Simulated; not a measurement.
# C₆H₁₉N₄Ta: a spread of methods and bases

Aim: run C₆H₁₉N₄Ta under a spread of inputs, and see what each costs and gives.

Method: the settings change from run to run; program: unnamed code, Gaussian basis.

## Step 1: The geometry

The geometry comes from an earlier relaxation with PBE0-D4 in a triple-zeta def2 set; it is a stationary point, not always the lowest conformer. Ta takes a core potential in def2 sets; no spin-orbit term is included.

SMILES `C[N](C)[Ta](=[NH])([N](C)C)[N](C)C`, 30 atoms, charge 0, spin multiplicity 1.

Atoms are counted from 1 here; the program's logs count them from 0.

Bond lengths: C1–N2 1.443 Å, C1–H12 1.100 Å, C1–H13 1.100 Å, C1–H14 1.096 Å, N2–C3 1.442 Å, N2–Ta4 2.003 Å, C3–H15 1.100 Å, C3–H16 1.100 Å, C3–H17 1.089 Å, Ta4–N5 1.777 Å, Ta4–N6 2.003 Å, Ta4–N9 2.003 Å, N5–H18 1.005 Å, N6–C7 1.442 Å, N6–C8 1.443 Å, C7–H19 1.100 Å, C7–H20 1.089 Å, C7–H21 1.100 Å and more. Angles: N2–C1–H12 111.6°, N2–C1–H13 111.8°, N2–C1–H14 111.6°, H12–C1–H13 107.5°, H12–C1–H14 106.7°, H13–C1–H14 107.4°, C1–N2–C3 112.0°, C1–N2–Ta4 119.7°, C3–N2–Ta4 128.2°, N2–C3–H15 111.3°, N2–C3–H16 111.3°, N2–C3–H17 110.4°, H15–C3–H16 107.2°, H15–C3–H17 108.2°, H16–C3–H17 108.3°, N2–Ta4–N5 109.0°, N2–Ta4–N6 110.0°, N2–Ta4–N9 110.0° and more.

## Step 2: rPW86-PBE/def2-mTZVP

This run has a grid of angular degree 11, rVV10 dispersion.

The input, in.yaml:

```yaml
crystal:
  periodic: [false, false, false]
  atoms:
    - {symbol: C, position_ang: [-2.459262, -0.708873, -0.094426]}
    - {symbol: N, position_ang: [-1.599355, -0.015752, -1.022324]}
    - {symbol: C, position_ang: [-2.266217, 0.267662, -2.268820]}
    - {symbol: Ta, position_ang: [0.247012, 0.514794, -0.456364]}
    - {symbol: N, position_ang: [0.853245, 1.765649, -1.563878]}
    - {symbol: N, position_ang: [0.205032, 1.256785, 1.403403]}
    - {symbol: C, position_ang: [0.310396, 2.634404, 1.815633]}
    - {symbol: C, position_ang: [0.133362, 0.359208, 2.530386]}
    - {symbol: N, position_ang: [1.468421, -1.070568, -0.533207]}
    - {symbol: C, position_ang: [1.011638, -2.349434, -0.046678]}
    - {symbol: C, position_ang: [2.791867, -1.149523, -1.099888]}
    - {symbol: H, position_ang: [-3.369245, -0.130481, 0.122800]}
    - {symbol: H, position_ang: [-2.774349, -1.688533, -0.483454]}
    - {symbol: H, position_ang: [-1.959837, -0.882891, 0.865137]}
    - {symbol: H, position_ang: [-3.169836, 0.875120, -2.110115]}
    - {symbol: H, position_ang: [-2.581021, -0.657960, -2.773083]}
    - {symbol: H, position_ang: [-1.602204, 0.812803, -2.938656]}
    - {symbol: H, position_ang: [1.196073, 2.473326, -2.189631]}
    - {symbol: H, position_ang: [1.196230, 2.796204, 2.447951]}
    - {symbol: H, position_ang: [0.388944, 3.285522, 0.945765]}
    - {symbol: H, position_ang: [-0.567942, 2.944819, 2.400721]}
    - {symbol: H, position_ang: [1.012523, 0.459680, 3.183661]}
    - {symbol: H, position_ang: [-0.759449, 0.546408, 3.145375]}
    - {symbol: H, position_ang: [0.096662, -0.687914, 2.210084]}
    - {symbol: H, position_ang: [-0.010501, -2.290751, 0.343411]}
    - {symbol: H, position_ang: [1.002765, -3.105948, -0.845045]}
    - {symbol: H, position_ang: [1.651300, -2.730203, 0.763390]}
    - {symbol: H, position_ang: [3.099445, -0.176741, -1.481793]}
    - {symbol: H, position_ang: [2.829826, -1.872482, -1.928501]}
    - {symbol: H, position_ang: [3.528674, -1.474728, -0.350553]}
basis:
  gaussian: {orbitals: def2-mTZVP, final_grid: {core_spheres: 5, valence_spheres: 4, degree: 11}}
hamiltonian: {xc: {name: rPW86-PBE}, dispersion: rvv10}
```

The run is started by

```console
$ dft run in.yaml --threads 11 --pin off --events-out ev --progress --plain --max-ram 110592MiB --backend cuda --devices 0, --max-vram 75GiB
```

Log:

```text
Functional definition: rPW86-PBE+rVV10
  name "rPW86-PBE+rVV10"
  cite "Murray, Lee & Langreth, J. Chem. Theory Comput. 5, 2754 (2009) doi:10.1021/ct900365q"
  cite "Perdew, Burke & Ernzerhof, Phys. Rev. Lett. 77, 3865 (1996) doi:10.1103/PhysRevLett.77.3865"
  cite "Vydrov & Van Voorhis, J. Chem. Phys. 133, 244103 (2010) doi:10.1063/1.3521275"
  cite "Sabatini, Gorni & de Gironcoli, Phys. Rev. B 87, 041108(R) (2013) doi:10.1103/PhysRevB.87.041108"
  parent "pbe"
  exchange = rpw86_x
  correlation = pbe_c + rvv10(6.3, 0.0093)
2829 factors; their error is unknown
mean field evaluation 1: about -14015.0268 eV, gradient 1.6e2 eV
mean field evaluation 2: about -13741.5955 eV, gradient 3.6e2 eV
mean field evaluation 4: about -14063.4126 eV, gradient 6.3e1 eV
mean field evaluation 8: about -14072.3255 eV, gradient 1.8e0 eV
mean field evaluation 16: about -14072.2089 eV, gradient 7.4e-1 eV
mean field -14072.21004442 eV, -517.1441806460 hartree, gradient 5.0e-5 eV, S^2 0.000000; 0 other end points of the search recorded, 0 dependent functions left out
reference -14072.21014363 eV, -517.1441842918 hartree; 48, 48 occupied and 235, 235 virtual orbitals, 2829 factors
Total energy: -14072.21014363 eV, -517.1441842918 hartree
```

Run time: 2.1 s. Hardware: 1 × H100 with 11 threads of AMD EPYC 7R13, shared host; peak host memory 0.9 GiB.

## Step 3: r2SCANh/x2c-TZVPPall

Options: atoms shaken by 0.08 Å.

The input, in.yaml:

```yaml
crystal:
  periodic: [false, false, false]
  atoms:
    - {symbol: C, position_ang: [-2.391153, -0.686310, -0.201558]}
    - {symbol: N, position_ang: [-1.639579, -0.015862, -1.028047]}
    - {symbol: C, position_ang: [-2.175892, 0.353495, -2.196948]}
    - {symbol: Ta, position_ang: [0.202692, 0.467089, -0.479352]}
    - {symbol: N, position_ang: [0.863947, 1.615795, -1.657568]}
    - {symbol: N, position_ang: [0.296713, 1.343821, 1.391556]}
    - {symbol: C, position_ang: [0.203746, 2.521774, 1.925979]}
    - {symbol: C, position_ang: [0.218106, 0.386811, 2.510768]}
    - {symbol: N, position_ang: [1.417194, -1.146174, -0.558956]}
    - {symbol: C, position_ang: [0.988494, -2.189681, -0.088396]}
    - {symbol: C, position_ang: [2.889841, -1.237482, -1.125747]}
    - {symbol: H, position_ang: [-3.467934, -0.052019, 0.291045]}
    - {symbol: H, position_ang: [-2.756078, -1.790959, -0.568504]}
    - {symbol: H, position_ang: [-1.936543, -0.918594, 1.007057]}
    - {symbol: H, position_ang: [-3.208023, 0.783814, -2.156473]}
    - {symbol: H, position_ang: [-2.428359, -0.704922, -2.661216]}
    - {symbol: H, position_ang: [-1.549489, 0.775912, -2.986552]}
    - {symbol: H, position_ang: [1.029200, 2.311208, -2.244984]}
    - {symbol: H, position_ang: [1.234734, 2.618923, 2.434572]}
    - {symbol: H, position_ang: [0.369010, 3.184614, 0.883881]}
    - {symbol: H, position_ang: [-0.492667, 2.888588, 2.378574]}
    - {symbol: H, position_ang: [0.867544, 0.414479, 3.171502]}
    - {symbol: H, position_ang: [-0.867879, 0.579048, 3.213535]}
    - {symbol: H, position_ang: [0.145864, -0.683200, 2.072469]}
    - {symbol: H, position_ang: [-0.124459, -2.261421, 0.291951]}
    - {symbol: H, position_ang: [0.975004, -3.111533, -0.765669]}
    - {symbol: H, position_ang: [1.644355, -2.864728, 0.741055]}
    - {symbol: H, position_ang: [3.104265, -0.180193, -1.449487]}
    - {symbol: H, position_ang: [2.764495, -1.917497, -1.923062]}
    - {symbol: H, position_ang: [3.497083, -1.378825, -0.334581]}
basis:
  gaussian: {orbitals: x2c-TZVPPall}
hamiltonian: {xc: {name: r2SCANh}}
output: {forces: true}
```

The command is unchanged.

Log, shortened:

```text
Functional definition: r2SCANh
  name "r2SCANh"
  cite "Bursch, Neugebauer, Ehlert & Grimme, J. Chem. Phys. 156, 134105 (2022) doi:10.1063/5.0086040"
  cite "Furness, Kaplan, Ning, Perdew & Sun, J. Phys. Chem. Lett. 11, 8208 (2020) doi:10.1021/acs.jpclett.0c02405"
  cite "Furness, Kaplan, Ning, Perdew & Sun, J. Phys. Chem. Lett. 11, 9248 (2020) doi:10.1021/acs.jpclett.0c03077"
  parent r2scan
[...]
3733 factors; their error is unknown
[...]
mean field -437182.89159956 eV, -16066.1749330768 hartree, gradient 4.0e-5 eV, S^2 0.000000; 0 other end points of the search recorded, 0 dependent functions left out
[...]
reference -437182.89162000 eV, -16066.1749338279 hartree; 78, 78 occupied and 595, 595 virtual orbitals, 3733 factors
Total energy: -437182.89162000 eV, -16066.1749338279 hartree
Relativity: scalar
[...]
Atom 20 at    -0.492667     2.888588     2.378574 Å, force    -8.401541     3.376997     5.488450 eV/Å
Atom 21 at     0.867544     0.414479     3.171502 Å, force     6.804106     0.648749     5.832430 eV/Å
Atom 22 at    -0.867879     0.579048     3.213535 Å, force     2.663612    -0.626940    -2.073457 eV/Å
Atom 23 at     0.145864    -0.683200     2.072469 Å, force     0.088620     1.423828     1.070003 eV/Å
Atom 24 at    -0.124459    -2.261421     0.291951 Å, force     1.832925     0.641293    -0.352754 eV/Å
Atom 25 at     0.975004    -3.111533    -0.765669 Å, force    -0.237206     0.712363    -0.380491 eV/Å
Atom 26 at     1.644355    -2.864728     0.741055 Å, force    -1.094284     2.130501    -0.734230 eV/Å
Atom 27 at     3.104265    -0.180193    -1.449487 Å, force    -0.177906    -1.290414    -0.231948 eV/Å
Atom 28 at     2.764495    -1.917497    -1.923062 Å, force     0.817669    -0.938430    -0.723997 eV/Å
Atom 29 at     3.497083    -1.378825    -0.334581 Å, force     2.131420    -1.494537     2.408531 eV/Å
Dipole moment:     0.037749    -0.112533    -0.000808 e Å
```

Run time: 5.5 s. Hardware: 1 × H100 with 11 threads of AMD EPYC 7R13, shared host; peak host memory 1.8 GiB.

Largest force 15.049 eV/Å, dipole 0.57 D.

## Step 4: B2GP-PLYP/def2-TZVPD

This run has charge +1, multiplicity 2, coordinates scaled by 0.92.

The input, in.yaml:

```yaml
crystal:
  periodic: [false, false, false]
  atoms:
    - {symbol: C, position_ang: [-2.262521, -0.652163, -0.086872]}
    - {symbol: N, position_ang: [-1.471407, -0.014492, -0.940538]}
    - {symbol: C, position_ang: [-2.084920, 0.246249, -2.087314]}
    - {symbol: Ta, position_ang: [0.227251, 0.473611, -0.419855]}
    - {symbol: N, position_ang: [0.784986, 1.624397, -1.438768]}
    - {symbol: N, position_ang: [0.188629, 1.156242, 1.291131]}
    - {symbol: C, position_ang: [0.285565, 2.423652, 1.670383]}
    - {symbol: C, position_ang: [0.122693, 0.330471, 2.327955]}
    - {symbol: N, position_ang: [1.350947, -0.984923, -0.490550]}
    - {symbol: C, position_ang: [0.930707, -2.161479, -0.042944]}
    - {symbol: C, position_ang: [2.568518, -1.057562, -1.011897]}
    - {symbol: H, position_ang: [-3.099706, -0.120043, 0.112976]}
    - {symbol: H, position_ang: [-2.552401, -1.553450, -0.444778]}
    - {symbol: H, position_ang: [-1.803050, -0.812260, 0.795926]}
    - {symbol: H, position_ang: [-2.916249, 0.805111, -1.941306]}
    - {symbol: H, position_ang: [-2.374539, -0.605323, -2.551236]}
    - {symbol: H, position_ang: [-1.474027, 0.747779, -2.703563]}
    - {symbol: H, position_ang: [1.100387, 2.275460, -2.014461]}
    - {symbol: H, position_ang: [1.100532, 2.572507, 2.252115]}
    - {symbol: H, position_ang: [0.357828, 3.022680, 0.870103]}
    - {symbol: H, position_ang: [-0.522507, 2.709233, 2.208663]}
    - {symbol: H, position_ang: [0.931521, 0.422906, 2.928968]}
    - {symbol: H, position_ang: [-0.698693, 0.502695, 2.893745]}
    - {symbol: H, position_ang: [0.088929, -0.632881, 2.033277]}
    - {symbol: H, position_ang: [-0.009661, -2.107491, 0.315938]}
    - {symbol: H, position_ang: [0.922543, -2.857472, -0.777441]}
    - {symbol: H, position_ang: [1.519196, -2.511787, 0.702319]}
    - {symbol: H, position_ang: [2.851490, -0.162602, -1.363250]}
    - {symbol: H, position_ang: [2.603440, -1.722683, -1.774220]}
    - {symbol: H, position_ang: [3.246380, -1.356750, -0.322509]}
basis:
  gaussian: {orbitals: def2-TZVPD}
total_charge: 1
magnetization: {spin_polarized: true, initial_magnetization: 1}
hamiltonian: {xc: {name: B2GP-PLYP}}
output: {forces: true}
```

The command is unchanged.

Log, shortened:

```text
Functional definition: B2GP-PLYP
  name "B2GP-PLYP"
  cite "Karton, Tarnopolsky, Lamère, Schatz & Martin, J. Phys. Chem. A 112, 12868 (2008) doi:10.1021/jp801805p"
  cite "Becke, Phys. Rev. A 38, 3098 (1988) doi:10.1103/PhysRevA.38.3098"
  cite "Lee, Yang & Parr, Phys. Rev. B 37, 785 (1988) doi:10.1103/PhysRevB.37.785"
[...]
4173 factors; integrals over basis functions are off by at most 9.4e-4 eV
[...]
mean field -13994.07169004 eV, -514.2726490864 hartree, gradient 2.5e-6 eV, S^2 0.828113; 4 other end points of the search recorded, 0 dependent functions left out
10 core orbitals not correlated: weight in the atoms' cores, before any rotation towards them, 1.000 or more for the frozen orbitals, at most 0.000 for the correlated occupied ones
reference -13994.07189028 eV, -514.2726564451 hartree; 38, 37 occupied and 536, 537 virtual orbitals, 4173 factors
[...]
Atom 20 at    -0.522507     2.709233     2.208663 Å, force    -2.798230     1.072587     1.985135 eV/Å
Atom 21 at     0.931521     0.422906     2.928968 Å, force     2.800160     0.305437     2.173356 eV/Å
Atom 22 at    -0.698693     0.502695     2.893745 Å, force    -2.836583     0.600058     2.122803 eV/Å
Atom 23 at     0.088929    -0.632881     2.033277 Å, force    -0.131894    -3.587166    -0.782902 eV/Å
Atom 24 at    -0.009661    -2.107491     0.315938 Å, force    -3.403908    -0.095283     1.364792 eV/Å
Atom 25 at     0.922543    -2.857472    -0.777441 Å, force    -0.009674    -2.497487    -2.531012 eV/Å
Atom 26 at     1.519196    -2.511787     0.702319 Å, force     2.089522    -1.364626     2.581866 eV/Å
Atom 27 at     2.851490    -0.162602    -1.363250 Å, force     1.354375     3.192924    -1.387237 eV/Å
Atom 28 at     2.603440    -1.722683    -1.774220 Å, force     0.228191    -2.380316    -2.649035 eV/Å
Atom 29 at     3.246380    -1.356750    -0.322509 Å, force     2.453499    -1.133751     2.368108 eV/Å
Dipole moment:    -0.194217    -0.441208     0.370080 e Å
```

Wall time 22 s (1 × H100 with 11 threads of AMD EPYC 7R13, shared host); peak host memory 8.5 GiB.

Largest force 5.245 eV/Å, ⟨S²⟩ 0.828.

## Step 5: r2SCAN50/def2-TZVPD

Set apart from the defaults: unrestricted orbitals.

The input, in.yaml:

```yaml
crystal:
  periodic: [false, false, false]
  atoms:
    - {symbol: C, position_ang: [-2.459262, -0.708873, -0.094426]}
    - {symbol: N, position_ang: [-1.599355, -0.015752, -1.022324]}
    - {symbol: C, position_ang: [-2.266217, 0.267662, -2.268820]}
    - {symbol: Ta, position_ang: [0.247012, 0.514794, -0.456364]}
    - {symbol: N, position_ang: [0.853245, 1.765649, -1.563878]}
    - {symbol: N, position_ang: [0.205032, 1.256785, 1.403403]}
    - {symbol: C, position_ang: [0.310396, 2.634404, 1.815633]}
    - {symbol: C, position_ang: [0.133362, 0.359208, 2.530386]}
    - {symbol: N, position_ang: [1.468421, -1.070568, -0.533207]}
    - {symbol: C, position_ang: [1.011638, -2.349434, -0.046678]}
    - {symbol: C, position_ang: [2.791867, -1.149523, -1.099888]}
    - {symbol: H, position_ang: [-3.369245, -0.130481, 0.122800]}
    - {symbol: H, position_ang: [-2.774349, -1.688533, -0.483454]}
    - {symbol: H, position_ang: [-1.959837, -0.882891, 0.865137]}
    - {symbol: H, position_ang: [-3.169836, 0.875120, -2.110115]}
    - {symbol: H, position_ang: [-2.581021, -0.657960, -2.773083]}
    - {symbol: H, position_ang: [-1.602204, 0.812803, -2.938656]}
    - {symbol: H, position_ang: [1.196073, 2.473326, -2.189631]}
    - {symbol: H, position_ang: [1.196230, 2.796204, 2.447951]}
    - {symbol: H, position_ang: [0.388944, 3.285522, 0.945765]}
    - {symbol: H, position_ang: [-0.567942, 2.944819, 2.400721]}
    - {symbol: H, position_ang: [1.012523, 0.459680, 3.183661]}
    - {symbol: H, position_ang: [-0.759449, 0.546408, 3.145375]}
    - {symbol: H, position_ang: [0.096662, -0.687914, 2.210084]}
    - {symbol: H, position_ang: [-0.010501, -2.290751, 0.343411]}
    - {symbol: H, position_ang: [1.002765, -3.105948, -0.845045]}
    - {symbol: H, position_ang: [1.651300, -2.730203, 0.763390]}
    - {symbol: H, position_ang: [3.099445, -0.176741, -1.481793]}
    - {symbol: H, position_ang: [2.829826, -1.872482, -1.928501]}
    - {symbol: H, position_ang: [3.528674, -1.474728, -0.350553]}
basis:
  gaussian: {orbitals: def2-TZVPD}
magnetization: {spin_polarized: true, initial_magnetization: 0}
hamiltonian: {xc: {name: r2SCAN50}}
output: {forces: true}
```

The command is unchanged.

Log, shortened:

```text
Functional definition: r2SCAN50
  name "r2SCAN50"
  cite "Bursch, Neugebauer, Ehlert & Grimme, J. Chem. Phys. 156, 134105 (2022) doi:10.1063/5.0086040"
  cite "Furness, Kaplan, Ning, Perdew & Sun, J. Phys. Chem. Lett. 11, 8208 (2020) doi:10.1021/acs.jpclett.0c02405"
  cite "Furness, Kaplan, Ning, Perdew & Sun, J. Phys. Chem. Lett. 11, 9248 (2020) doi:10.1021/acs.jpclett.0c03077"
  parent r2scan
[...]
3588 factors; their error is unknown
[...]
mean field -14039.18921701 eV, -515.9306876207 hartree, gradient 5.0e-5 eV, S^2 0.000000; 0 other end points of the search recorded, 0 dependent functions left out
[...]
reference -14039.18923630 eV, -515.9306883299 hartree; 48, 48 occupied and 536, 536 virtual orbitals, 3588 factors
Total energy: -14039.18923630 eV, -515.9306883299 hartree
Atom 0 at    -2.459262    -0.708873    -0.094426 Å, force    -0.043663    -0.005678    -0.023146 eV/Å
[...]
Atom 20 at    -0.567942     2.944819     2.400721 Å, force     0.253998    -0.106845    -0.175453 eV/Å
Atom 21 at     1.012523     0.459680     3.183661 Å, force    -0.255646    -0.020029    -0.206708 eV/Å
Atom 22 at    -0.759449     0.546408     3.145375 Å, force     0.258582    -0.047205    -0.192474 eV/Å
Atom 23 at     0.096662    -0.687914     2.210084 Å, force     0.012060     0.275018     0.074136 eV/Å
Atom 24 at    -0.010501    -2.290751     0.343411 Å, force     0.264561    -0.006698    -0.105603 eV/Å
Atom 25 at     1.002765    -3.105948    -0.845045 Å, force     0.006020     0.238164     0.227315 eV/Å
Atom 26 at     1.651300    -2.730203     0.763390 Å, force    -0.183450     0.125763    -0.238204 eV/Å
Atom 27 at     3.099445    -0.176741    -1.481793 Å, force    -0.089594    -0.277538     0.108878 eV/Å
Atom 28 at     2.829826    -1.872482    -1.928501 Å, force    -0.029085     0.214734     0.247669 eV/Å
Atom 29 at     3.528674    -1.474728    -0.350553 Å, force    -0.229917     0.096103    -0.210951 eV/Å
Dipole moment:    -0.128539    -0.264896     0.234393 e Å
```

Run time: 4.8 s. Hardware: 1 × H100 with 11 threads of AMD EPYC 7R13, shared host; peak host memory 1.7 GiB.

Largest force 0.427 eV/Å, dipole 1.81 D, ⟨S²⟩ 0.000.

## Step 6: MP2/ANO-RCC-VTZP

Options: unrestricted orbitals, coordinates scaled by 0.92, a point charge of 1.00 e beside it, correlated electrons set to outside_noble_gas.

The input, in.yaml:

```yaml
crystal:
  periodic: [false, false, false]
  atoms:
    - {symbol: C, position_ang: [-2.262521, -0.652163, -0.086872]}
    - {symbol: N, position_ang: [-1.471407, -0.014492, -0.940538]}
    - {symbol: C, position_ang: [-2.084920, 0.246249, -2.087314]}
    - {symbol: Ta, position_ang: [0.227251, 0.473611, -0.419855]}
    - {symbol: N, position_ang: [0.784986, 1.624397, -1.438768]}
    - {symbol: N, position_ang: [0.188629, 1.156242, 1.291131]}
    - {symbol: C, position_ang: [0.285565, 2.423652, 1.670383]}
    - {symbol: C, position_ang: [0.122693, 0.330471, 2.327955]}
    - {symbol: N, position_ang: [1.350947, -0.984923, -0.490550]}
    - {symbol: C, position_ang: [0.930707, -2.161479, -0.042944]}
    - {symbol: C, position_ang: [2.568518, -1.057562, -1.011897]}
    - {symbol: H, position_ang: [-3.099706, -0.120043, 0.112976]}
    - {symbol: H, position_ang: [-2.552401, -1.553450, -0.444778]}
    - {symbol: H, position_ang: [-1.803050, -0.812260, 0.795926]}
    - {symbol: H, position_ang: [-2.916249, 0.805111, -1.941306]}
    - {symbol: H, position_ang: [-2.374539, -0.605323, -2.551236]}
    - {symbol: H, position_ang: [-1.474027, 0.747779, -2.703563]}
    - {symbol: H, position_ang: [1.100387, 2.275460, -2.014461]}
    - {symbol: H, position_ang: [1.100532, 2.572507, 2.252115]}
    - {symbol: H, position_ang: [0.357828, 3.022680, 0.870103]}
    - {symbol: H, position_ang: [-0.522507, 2.709233, 2.208663]}
    - {symbol: H, position_ang: [0.931521, 0.422906, 2.928968]}
    - {symbol: H, position_ang: [-0.698693, 0.502695, 2.893745]}
    - {symbol: H, position_ang: [0.088929, -0.632881, 2.033277]}
    - {symbol: H, position_ang: [-0.009661, -2.107491, 0.315938]}
    - {symbol: H, position_ang: [0.922543, -2.857472, -0.777441]}
    - {symbol: H, position_ang: [1.519196, -2.511787, 0.702319]}
    - {symbol: H, position_ang: [2.851490, -0.162602, -1.363250]}
    - {symbol: H, position_ang: [2.603440, -1.722683, -1.774220]}
    - {symbol: H, position_ang: [3.246380, -1.356750, -0.322509]}
basis:
  gaussian: {orbitals: ANO-RCC-VTZP, point_charges: [{charge: 1.00, position_ang: [6.393, 0.164, -0.519]}]}
magnetization: {spin_polarized: true, initial_magnetization: 0}
hamiltonian: {xc: {name: HF}}
correlation: {method: mp2, electrons: outside_noble_gas}
output: {forces: true}
```

The command is unchanged.

Log, shortened:

```text
Functional definition: HF
  name "HF"
  cite "Fock, Z. Phys. 61, 126 (1930) doi:10.1007/BF01340294"
  parent pbe
[...]
4171 factors; integrals over basis functions are off by at most 9.1e-4 eV
[...]
mean field -436959.09757797 eV, -16057.9506544761 hartree, gradient 6.0e-6 eV, S^2 0.000000; 0 other end points of the search recorded, 0 dependent functions left out
44 core orbitals not correlated: weight in the atoms' cores, before any rotation towards them, 0.975 or more for the frozen orbitals, at most 0.009 for the correlated occupied ones
reference -436959.09757797 eV, -16057.9506544761 hartree; 34, 34 occupied and 592, 592 virtual orbitals, 4171 factors
second order -57.27321697 eV of doubles, -0.00000000 eV of singles
[...]
Total energy: -437016.37079494 eV, -16060.0554063787 hartree
Relativity: scalar
[...]
Atom 20 at    -0.522507     2.709233     2.208663 Å, force    -2.816631     1.196920     1.967015 eV/Å
Atom 21 at     0.931521     0.422906     2.928968 Å, force     2.871123     0.247145     2.294405 eV/Å
Atom 22 at    -0.698693     0.502695     2.893745 Å, force    -2.894963     0.500042     2.156518 eV/Å
Atom 23 at     0.088929    -0.632881     2.033277 Å, force    -0.158121    -3.584828    -0.786262 eV/Å
Atom 24 at    -0.009661    -2.107491     0.315938 Å, force    -3.349267    -0.082883     1.349131 eV/Å
Atom 25 at     0.922543    -2.857472    -0.777441 Å, force    -0.094013    -2.635471    -2.548611 eV/Å
Atom 26 at     1.519196    -2.511787     0.702319 Å, force     2.036161    -1.428900     2.736902 eV/Å
Atom 27 at     2.851490    -0.162602    -1.363250 Å, force     1.263103     3.354704    -1.485166 eV/Å
Atom 28 at     2.603440    -1.722683    -1.774220 Å, force     0.380489    -2.407849    -2.788098 eV/Å
Atom 29 at     3.246380    -1.356750    -0.322509 Å, force     2.767744    -1.256877     2.603428 eV/Å
Dipole moment:    -0.596290    -0.200069     0.212342 e Å
```

Run time: 39 s. Hardware: 1 × H100 with 11 threads of AMD EPYC 7R13, shared host; peak host memory 8 GiB.

Largest force 6.310 eV/Å, dipole 3.19 D, ⟨S²⟩ 0.000.

(Continued in part 2 of 2.)
